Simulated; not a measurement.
**CH₅InOSi: one molecule under many settings**

Aim: run CH₅InOSi under a spread of inputs, and see what each costs and gives.

Method: the settings change from run to run; program: unnamed code, Gaussian basis.

**1. The molecule**

The structure was relaxed beforehand with PBE0-D4 in a triple-zeta def2 set. In takes a core potential in def2 sets; no spin-orbit term is included.

9 atoms, charge 0, spin multiplicity 1.

Atoms are counted from 1 here; the program's logs count them from 0.

Bond lengths: Si1–C2 1.888 Å, Si1–H5 1.489 Å, Si1–H6 1.493 Å, Si1–H7 1.492 Å, C2–O3 1.394 Å, C2–H8 1.101 Å, C2–H9 1.101 Å, O3–In4 2.018 Å. Angles: C2–Si1–H5 109.7°, C2–Si1–H6 108.1°, C2–Si1–H7 113.8°, H5–Si1–H6 107.6°, H5–Si1–H7 108.8°, H6–Si1–H7 108.7°, Si1–C2–O3 109.4°, Si1–C2–H8 109.7°, Si1–C2–H9 109.6°, O3–C2–H8 110.6°, O3–C2–H9 111.8°, H8–C2–H9 105.8°, C2–O3–In4 151.3°.

**2. CAM-B3LYP/def2-TZVPD**

Set apart from the defaults: the search for lower states set to full.

in.yaml

```yaml
crystal:
  periodic: [false, false, false]
  atoms:
    - {symbol: Si, position_ang: [0.095161, 0.837862, -0.738679]}
    - {symbol: C, position_ang: [0.623741, -0.451886, 0.534144]}
    - {symbol: O, position_ang: [-0.431405, -1.334238, 0.763536]}
    - {symbol: In, position_ang: [-2.392390, -1.711644, 1.057314]}
    - {symbol: H, position_ang: [-0.273508, 0.163123, -2.013800]}
    - {symbol: H, position_ang: [-1.124926, 1.526385, -0.222526]}
    - {symbol: H, position_ang: [1.138795, 1.865329, -1.023677]}
    - {symbol: H, position_ang: [1.509033, -0.993458, 0.167055]}
    - {symbol: H, position_ang: [0.943999, 0.052125, 1.459632]}
basis:
  gaussian: {orbitals: def2-TZVPD}
hamiltonian: {xc: {name: CAM-B3LYP}}
scf: {lower_state_search: full}
output: {forces: true}
```

Started as:

```console
> dft run in.yaml --threads 4 --pin off --events-out ev --progress --plain --max-ram 10444MiB
```

The log of the run, cut to the lines that bear on the results:

```text
Functional definition: CAM-B3LYP
  name "CAM-B3LYP"
  cite "Yanai, Tew & Handy, Chem. Phys. Lett. 393, 51 (2004) doi:10.1016/j.cplett.2004.06.011"
  cite "Iikura, Tsuneda, Yanai & Hirao, J. Chem. Phys. 115, 3540 (2001) doi:10.1063/1.1383587"
  cite "Becke, Phys. Rev. A 38, 3098 (1988) doi:10.1103/PhysRevA.38.3098"
  cite "Lee, Yang & Parr, Phys. Rev. B 37, 785 (1988) doi:10.1103/PhysRevB.37.785"
  cite "Vosko, Wilk & Nusair, Can. J. Phys. 58, 1200 (1980) doi:10.1139/p80-159"
[...]
  # Exact exchange under (alpha + beta erf(omega r))/r, Becke's under what is left of 1/r.
[...]
1403 factors; their error is unknown
542 factors; integrals over basis functions are off by at most 3.4e-5 eV
[...]
mean field -16217.40104826 eV, -595.9784959745 hartree, gradient 8.8e-5 eV, S^2 0.000000; 0 other end points of the search recorded, 0 dependent functions left out
[...]
reference -16217.40119247 eV, -595.9785012741 hartree; 27, 27 occupied and 194, 194 virtual orbitals, 1403 factors
Total energy: -16217.40119247 eV, -595.9785012741 hartree
Atom 0 at     0.095161     0.837862    -0.738679 Å, force    -0.030151     0.040012    -0.055450 eV/Å
Atom 1 at     0.623741    -0.451886     0.534144 Å, force     0.242743     0.230767    -0.101247 eV/Å
Atom 2 at    -0.431405    -1.334238     0.763536 Å, force    -0.164873    -0.107740     0.050327 eV/Å
Atom 3 at    -2.392390    -1.711644     1.057314 Å, force    -0.001998    -0.033463     0.017168 eV/Å
Atom 4 at    -0.273508     0.163123    -2.013800 Å, force     0.036076     0.066963     0.111312 eV/Å
Atom 5 at    -1.124926     1.526385    -0.222526 Å, force     0.114827    -0.052917    -0.052853 eV/Å
Atom 6 at     1.138795     1.865329    -1.023677 Å, force    -0.090551    -0.101797     0.039487 eV/Å
Atom 7 at     1.509033    -0.993458     0.167055 Å, force    -0.075129     0.024130     0.046369 eV/Å
Atom 8 at     0.943999     0.052125     1.459632 Å, force    -0.030945    -0.065955    -0.055114 eV/Å
Dipole moment:    -0.293838    -0.072776     0.161212 e Å
```

Wall time 5.5 s (4 threads of Arm Neoverse V2, shared host); peak memory 0.79 GiB.

Largest force 0.350 eV/Å, dipole 1.65 D.

**3. SPW92/def2-mTZVP**

Set apart from the defaults: multiplicity 3.

in.yaml: that of step 2 with these lines changed.

```diff
@@ -13,5 +13,4 @@
 basis:
-  gaussian: {orbitals: def2-TZVPD}
-hamiltonian: {xc: {name: CAM-B3LYP}}
-scf: {lower_state_search: full}
-output: {forces: true}
+  gaussian: {orbitals: def2-mTZVP}
+magnetization: {spin_polarized: true, initial_magnetization: 2}
+hamiltonian: {xc: {name: SPW92}}
```

Launched as before.

The log of the run:

```text
Functional definition: SPW92
  name "SPW92"
  cite "Dirac, Proc. Camb. Phil. Soc. 26, 376 (1930) doi:10.1017/S0305004100016108"
  cite "Slater, Phys. Rev. 81, 385 (1951) doi:10.1103/PhysRev.81.385"
  cite "Perdew & Wang, Phys. Rev. B 45, 13244 (1992) doi:10.1103/PhysRevB.45.13244"
  exchange = slater_x
  correlation = pw_c
1134 factors; their error is unknown
mean field evaluation 1: about -16124.3857 eV, gradient 6.7e1 eV
mean field evaluation 2: about -15771.5899 eV, gradient 2.0e2 eV
mean field evaluation 4: about -16137.3773 eV, gradient 5.3e1 eV
mean field evaluation 8: about -16149.4676 eV, gradient 6.1e-1 eV
mean field evaluation 16: about -16149.4435 eV, gradient 4.7e-3 eV
mean field evaluation 32: about -16148.5933 eV, gradient 5.6e0 eV
mean field evaluation 64: about -16148.3036 eV, gradient 1.7e0 eV
mean field -16149.44353956 eV, -593.4811035929 hartree, gradient 8.8e-6 eV, S^2 2.002027; 8 other end points of the search recorded, 0 dependent functions left out
reference -16149.44358760 eV, -593.4811053584 hartree; 28, 26 occupied and 88, 90 virtual orbitals, 1134 factors
Total energy: -16149.44358760 eV, -593.4811053584 hartree
```

It took 3.8 s on 4 threads of Arm Neoverse V2, shared host; peak memory 0.28 GiB.

⟨S²⟩ 2.002.

**4. SPW92/def2-TZVPD**

This run has charge +1, multiplicity 2, finite nuclei, a point charge of 2.00 e beside it, high accuracy.

in.yaml: that of step 3 with these lines changed.

```diff
@@ -13,4 +13,6 @@
 basis:
-  gaussian: {orbitals: def2-mTZVP}
-magnetization: {spin_polarized: true, initial_magnetization: 2}
+  gaussian: {orbitals: def2-TZVPD, nuclear_model: gaussian, point_charges: [{charge: 2.00, position_ang: [6.500, 0.220, 0.931]}]}
+total_charge: 1
+magnetization: {spin_polarized: true, initial_magnetization: 1}
 hamiltonian: {xc: {name: SPW92}}
+accuracy: high
```

Launched as before.

The log of the run:

```text
Functional definition: SPW92
  name "SPW92"
  cite "Dirac, Proc. Camb. Phil. Soc. 26, 376 (1930) doi:10.1017/S0305004100016108"
  cite "Slater, Phys. Rev. 81, 385 (1951) doi:10.1103/PhysRev.81.385"
  cite "Perdew & Wang, Phys. Rev. B 45, 13244 (1992) doi:10.1103/PhysRevB.45.13244"
  exchange = slater_x
  correlation = pw_c
3850 factors; integrals over basis functions are off by at most 4.0e-9 eV
mean field evaluation 1: about -16095.5232 eV, gradient 9.8e1 eV
mean field evaluation 2: about -15563.4278 eV, gradient 2.4e2 eV
mean field evaluation 4: about -16135.7394 eV, gradient 3.4e1 eV
mean field evaluation 8: about -16141.3882 eV, gradient 1.3e0 eV
mean field evaluation 16: about -16141.3936 eV, gradient 1.1e-3 eV
mean field evaluation 32: about -16139.5477 eV, gradient 1.0e1 eV
mean field -16141.39356651 eV, -593.1852725398 hartree, gradient 3.4e-8 eV, S^2 0.752226; 6 other end points of the search recorded, 0 dependent functions left out
reference -16141.39357126 eV, -593.1852727142 hartree; 27, 26 occupied and 194, 195 virtual orbitals, 3850 factors
Total energy: -16141.39357126 eV, -593.1852727142 hartree
```

It took 14 s on 4 threads of Arm Neoverse V2, shared host; peak memory 1.5 GiB.

⟨S²⟩ 0.752.

**5. B3LYP5/x2c-TZVPPall**

Options: finite nuclei, a point charge of 0.50 e beside it.

in.yaml: that of step 4 with these lines changed.

```diff
@@ -13,6 +13,3 @@
 basis:
-  gaussian: {orbitals: def2-TZVPD, nuclear_model: gaussian, point_charges: [{charge: 2.00, position_ang: [6.500, 0.220, 0.931]}]}
-total_charge: 1
-magnetization: {spin_polarized: true, initial_magnetization: 1}
-hamiltonian: {xc: {name: SPW92}}
-accuracy: high
+  gaussian: {orbitals: x2c-TZVPPall, nuclear_model: gaussian, point_charges: [{charge: 0.50, position_ang: [6.180, -0.338, -0.160]}]}
+hamiltonian: {xc: {name: B3LYP5}}
```

Launched as before.

The log of the run, cut to the lines that bear on the results:

```text
Functional definition: B3LYP5
  name "B3LYP5"
  cite "Stephens, Devlin, Chabalowski & Frisch, J. Phys. Chem. 98, 11623 (1994) doi:10.1021/j100096a001"
  cite "Becke, Phys. Rev. A 38, 3098 (1988) doi:10.1103/PhysRevA.38.3098"
  cite "Lee, Yang & Parr, Phys. Rev. B 37, 785 (1988) doi:10.1103/PhysRevB.37.785"
  cite "Vosko, Wilk & Nusair, Can. J. Phys. 58, 1200 (1980) doi:10.1139/p80-159"
[...]
1583 factors; their error is unknown
[...]
mean field -171085.92334665 eV, -6287.2917167853 hartree, gradient 3.5e-5 eV, S^2 0.000000; 0 other end points of the search recorded, 0 dependent functions left out
reference -171085.92361833 eV, -6287.2917267694 hartree; 41, 41 occupied and 193, 193 virtual orbitals, 1583 factors
Total energy: -171085.92361833 eV, -6287.2917267694 hartree
Relativity: scalar
```

It took 3.5 s on 4 threads of Arm Neoverse V2, shared host; peak memory 0.6 GiB.

**6. PBEsol/def2-TZVPP**

Options: D3(BJ) with three-body dispersion.

in.yaml: that of step 5 with these lines changed.

```diff
@@ -13,3 +13,3 @@
 basis:
-  gaussian: {orbitals: x2c-TZVPPall, nuclear_model: gaussian, point_charges: [{charge: 0.50, position_ang: [6.180, -0.338, -0.160]}]}
-hamiltonian: {xc: {name: B3LYP5}}
+  gaussian: {orbitals: def2-TZVPP}
+hamiltonian: {xc: {name: PBEsol}, dispersion: d3bjatm}
```

The command is unchanged.

The log of the run:

```text
Functional definition: PBEsol
  name "PBEsol"
  cite "Perdew et al., Phys. Rev. Lett. 100, 136406 (2008) doi:10.1103/PhysRevLett.100.136406"
  cite "Perdew, Burke & Ernzerhof, Phys. Rev. Lett. 77, 3865 (1996) doi:10.1103/PhysRevLett.77.3865"
  parent pbesol
  exchange = pbesol_x
  correlation = pbesol_c
1302 factors; their error is unknown
mean field evaluation 1: about -16166.9026 eV, gradient 7.4e1 eV
mean field evaluation 2: about -15962.9082 eV, gradient 2.4e2 eV
mean field evaluation 4: about -16176.8838 eV, gradient 3.4e1 eV
mean field evaluation 8: about -16178.8971 eV, gradient 2.2e-1 eV
mean field evaluation 16: about -16178.8704 eV, gradient 3.4e-4 eV
mean field -16178.87039635 eV, -594.5625206337 hartree, gradient 2.5e-5 eV, S^2 0.000000; 0 other end points of the search recorded, 0 dependent functions left out
reference -16178.87044960 eV, -594.5625225905 hartree; 27, 27 occupied and 197, 197 virtual orbitals, 1302 factors
Total energy: -16178.96804992 eV, -594.5661093360 hartree
```

It took 1.8 s on 4 threads of Arm Neoverse V2, shared host; peak memory 0.27 GiB.

**7. wB97/ANO-RCC-VTZP**

in.yaml: that of step 6 with these lines changed.

```diff
@@ -13,3 +13,4 @@
 basis:
-  gaussian: {orbitals: def2-TZVPP}
-hamiltonian: {xc: {name: PBEsol}, dispersion: d3bjatm}
+  gaussian: {orbitals: ANO-RCC-VTZP}
+hamiltonian: {xc: {name: wB97}}
+output: {forces: true}
```

Same command.

The log of the run, cut to the lines that bear on the results:

```text
Functional definition: wB97
  name "wB97"
  cite "Chai & Head-Gordon, J. Chem. Phys. 128, 084106 (2008) doi:10.1063/1.2834918"
  cite "Becke, J. Chem. Phys. 107, 8554 (1997) doi:10.1063/1.475007"
[...]
  # The coefficients of nought are those of the uniform gas.
[...]
      + integral(e_c_pw_opposite_spin*poly(b97_u_opposite, 1, cos1, cos2, cos3, cos4))
1673 factors; their error is unknown
522 factors; integrals over basis functions are off by at most 3.7e-5 eV
[...]
mean field -171106.19240793 eV, -6288.0365910486 hartree, gradient 4.3e-5 eV, S^2 0.000000; 0 other end points of the search recorded, 0 dependent functions left out
[...]
reference -171106.19238485 eV, -6288.0365902004 hartree; 41, 41 occupied and 191, 191 virtual orbitals, 1673 factors
Total energy: -171106.19238485 eV, -6288.0365902004 hartree
Relativity: scalar
Atom 0 at     0.095161     0.837862    -0.738679 Å, force    -0.016896     0.010885    -0.034545 eV/Å
Atom 1 at     0.623741    -0.451886     0.534144 Å, force     0.353159     0.312947    -0.122825 eV/Å
Atom 2 at    -0.431405    -1.334238     0.763536 Å, force    -0.328932    -0.208689     0.082858 eV/Å
Atom 3 at    -2.392390    -1.711644     1.057314 Å, force     0.054569     0.001112    -0.010557 eV/Å
Atom 4 at    -0.273508     0.163123    -2.013800 Å, force     0.011445     0.019465     0.047874 eV/Å
Atom 5 at    -1.124926     1.526385    -0.222526 Å, force     0.034559    -0.026104    -0.010594 eV/Å
Atom 6 at     1.138795     1.865329    -1.023677 Å, force    -0.041071    -0.055031     0.029690 eV/Å
Atom 7 at     1.509033    -0.993458     0.167055 Å, force    -0.043167    -0.003651     0.031655 eV/Å
Atom 8 at     0.943999     0.052125     1.459632 Å, force    -0.023664    -0.050934    -0.013557 eV/Å
Dipole moment:    -0.269649    -0.055696     0.156000 e Å
```

Wall time 19 s (4 threads of Arm Neoverse V2, shared host); peak memory 0.81 GiB.

Largest force 0.488 eV/Å, dipole 1.52 D.

**8. CAM-B3LYP/def2-SVPD**

This run has D3(BJ) with three-body dispersion, the search for lower states set to light.

in.yaml: that of step 7 with these lines changed.

```diff
@@ -13,4 +13,5 @@
 basis:
-  gaussian: {orbitals: ANO-RCC-VTZP}
-hamiltonian: {xc: {name: wB97}}
+  gaussian: {orbitals: def2-SVPD}
+hamiltonian: {xc: {name: CAM-B3LYP}, dispersion: d3bjatm}
+scf: {lower_state_search: light}
 output: {forces: true}
```

The command is unchanged.

The log of the run, cut to the lines that bear on the results:

```text
Functional definition: CAM-B3LYP
  name "CAM-B3LYP"
  cite "Yanai, Tew & Handy, Chem. Phys. Lett. 393, 51 (2004) doi:10.1016/j.cplett.2004.06.011"
  cite "Iikura, Tsuneda, Yanai & Hirao, J. Chem. Phys. 115, 3540 (2001) doi:10.1063/1.1383587"
  cite "Becke, Phys. Rev. A 38, 3098 (1988) doi:10.1103/PhysRevA.38.3098"
  cite "Lee, Yang & Parr, Phys. Rev. B 37, 785 (1988) doi:10.1103/PhysRevB.37.785"
  cite "Vosko, Wilk & Nusair, Can. J. Phys. 58, 1200 (1980) doi:10.1139/p80-159"
[...]
  # Exact exchange under (alpha + beta erf(omega r))/r, Becke's under what is left of 1/r.
[...]
1476 factors; integrals over basis functions are off by at most 9.2e-4 eV
557 factors; integrals over basis functions are off by at most 2.9e-5 eV
[...]
mean field -16210.96836161 eV, -595.7420991002 hartree, gradient 3.4e-5 eV, S^2 0.000000; 0 other end points of the search recorded, 0 dependent functions left out
[...]
Total energy: -16211.16541745 eV, -595.7493407688 hartree
Atom 0 at     0.095161     0.837862    -0.738679 Å, force    -0.051204     0.078646    -0.094596 eV/Å
Atom 1 at     0.623741    -0.451886     0.534144 Å, force    -0.033186     0.065888    -0.109129 eV/Å
Atom 2 at    -0.431405    -1.334238     0.763536 Å, force     0.283815     0.006858    -0.006166 eV/Å
Atom 3 at    -2.392390    -1.711644     1.057314 Å, force    -0.383313    -0.098303     0.066717 eV/Å
Atom 4 at    -0.273508     0.163123    -2.013800 Å, force     0.002489    -0.004608    -0.011486 eV/Å
Atom 5 at    -1.124926     1.526385    -0.222526 Å, force    -0.000997     0.012732     0.003237 eV/Å
Atom 6 at     1.138795     1.865329    -1.023677 Å, force     0.014236    -0.003530     0.016091 eV/Å
Atom 7 at     1.509033    -0.993458     0.167055 Å, force     0.128576    -0.106166    -0.035644 eV/Å
Atom 8 at     0.943999     0.052125     1.459632 Å, force     0.039584     0.048484     0.170976 eV/Å
Dipole moment:    -0.284940    -0.063589     0.155433 e Å
```

Wall time 2.9 s (4 threads of Arm Neoverse V2, shared host); peak memory 0.45 GiB.

Largest force 0.401 eV/Å, dipole 1.59 D.

**9. B3LYP5/ANO-RCC-VTZP**

This run has atoms shaken by 0.15 Å, the search for lower states set to off.

in.yaml

```yaml
crystal:
  periodic: [false, false, false]
  atoms:
    - {symbol: Si, position_ang: [-0.102574, 0.774269, -0.733963]}
    - {symbol: C, position_ang: [0.731928, -0.199556, 0.683363]}
    - {symbol: O, position_ang: [-0.707586, -1.402493, 0.822492]}
    - {symbol: In, position_ang: [-2.623601, -1.619341, 1.276217]}
    - {symbol: H, position_ang: [-0.195923, 0.341128, -1.985189]}
    - {symbol: H, position_ang: [-1.199583, 1.592856, -0.035676]}
    - {symbol: H, position_ang: [1.365635, 1.872851, -1.037336]}
    - {symbol: H, position_ang: [1.402222, -0.977499, -0.121059]}
    - {symbol: H, position_ang: [0.773061, 0.042626, 1.384165]}
basis:
  gaussian: {orbitals: ANO-RCC-VTZP}
hamiltonian: {xc: {name: B3LYP5}}
scf: {lower_state_search: off}
output: {forces: true}
```

Same command.

The log of the run, cut to the lines that bear on the results:

```text
Functional definition: B3LYP5
  name "B3LYP5"
  cite "Stephens, Devlin, Chabalowski & Frisch, J. Phys. Chem. 98, 11623 (1994) doi:10.1021/j100096a001"
  cite "Becke, Phys. Rev. A 38, 3098 (1988) doi:10.1103/PhysRevA.38.3098"
  cite "Lee, Yang & Parr, Phys. Rev. B 37, 785 (1988) doi:10.1103/PhysRevB.37.785"
  cite "Vosko, Wilk & Nusair, Can. J. Phys. 58, 1200 (1980) doi:10.1139/p80-159"
[...]
1813 factors; their error is unknown
[...]
mean field -171077.96483070 eV, -6286.9992467189 hartree, gradient 3.6e-6 eV, S^2 0.000000; 0 other end points of the search recorded, 0 dependent functions left out
[...]
reference -171077.96518851 eV, -6286.9992598681 hartree; 41, 41 occupied and 191, 191 virtual orbitals, 1813 factors
Total energy: -171077.96518851 eV, -6286.9992598681 hartree
Relativity: scalar
Atom 0 at    -0.102574     0.774269    -0.733963 Å, force     3.122651     3.967282     5.319275 eV/Å
Atom 1 at     0.731928    -0.199556     0.683363 Å, force    -4.849844   -15.892362   -38.455898 eV/Å
Atom 2 at    -0.707586    -1.402493     0.822492 Å, force     2.927725     2.214264    -0.470882 eV/Å
Atom 3 at    -2.623601    -1.619341     1.276217 Å, force    -0.688930    -0.139066     0.237768 eV/Å
Atom 4 at    -0.195923     0.341128    -1.985189 Å, force    -0.769359    -1.824035    -3.211715 eV/Å
Atom 5 at    -1.199583     1.592856    -0.035676 Å, force     0.353305    -0.440955    -0.971081 eV/Å
Atom 6 at     1.365635     1.872851    -1.037336 Å, force    -2.254922    -1.229713     0.377033 eV/Å
Atom 7 at     1.402222    -0.977499    -0.121059 Å, force    -1.122315     2.268061     3.798736 eV/Å
Atom 8 at     0.773061     0.042626     1.384165 Å, force     3.281689    11.076523    33.376764 eV/Å
Dipole moment:    -0.332649    -0.045391     0.054454 e Å
Checks for a lower state left out: stability, starts, cluster_reference, orbital_swaps, neighbouring_geometries, increment
```

Wall time 10 s (4 threads of Arm Neoverse V2, shared host); peak memory 1.1 GiB.

Largest force 41.892 eV/Å, dipole 1.63 D.

**10. All runs side by side**

```csv
level,charge,multiplicity,geometry,functions,energy (eV),time
CAM-B3LYP/def2-TZVPD,0,1,relaxed,221,-16217.401,5.5 s
SPW92/def2-mTZVP,0,3,relaxed,116,-16149.444,3.8 s
SPW92/def2-TZVPD,1,2,"relaxed, point charge",221,-16141.394,14 s
B3LYP5/x2c-TZVPPall,0,1,"relaxed, point charge",234,-171085.924,3.5 s
PBEsol/def2-TZVPP,0,1,relaxed,224,-16178.968,1.8 s
wB97/ANO-RCC-VTZP,0,1,relaxed,232,-171106.192,19 s
CAM-B3LYP/def2-SVPD,0,1,relaxed,139,-16211.165,2.9 s
B3LYP5/ANO-RCC-VTZP,0,1,shaken,232,-171077.965,10 s
```

**11. What came out**

| quantity | value |
| --- | --- |
| runs | 8 |
| quickest | PBEsol/def2-TZVPP, 1.8 s |
| slowest | wB97/ANO-RCC-VTZP, 19 s |
| spread of total energies, same state and geometry | 154927.2 eV |
| dipole, same state and geometry | 1.52 to 1.65 D |

In words: Run time spans a factor of 11, from PBEsol/def2-TZVPP to wB97/ANO-RCC-VTZP. The jobs differ in tasks and options as well as level. Total energies at one charge and spin differ by 154927 eV between levels, so only differences within one level mean anything. Some of these runs are scalar-relativistic and others not, which shifts the totals of all-electron atoms past neon by several eV an atom and more; core potentials, where a basis has them, take the core out of the total altogether. At the PBE0-D4/def2-TZVP geometry and in the same state, the sound runs without point charges leave forces up to 0.49 eV/Å (wB97/ANO-RCC-VTZP), against 41.9 eV/Å where the atoms were moved. At that geometry and state the dipole changes by 8 % between the lowest and highest value.
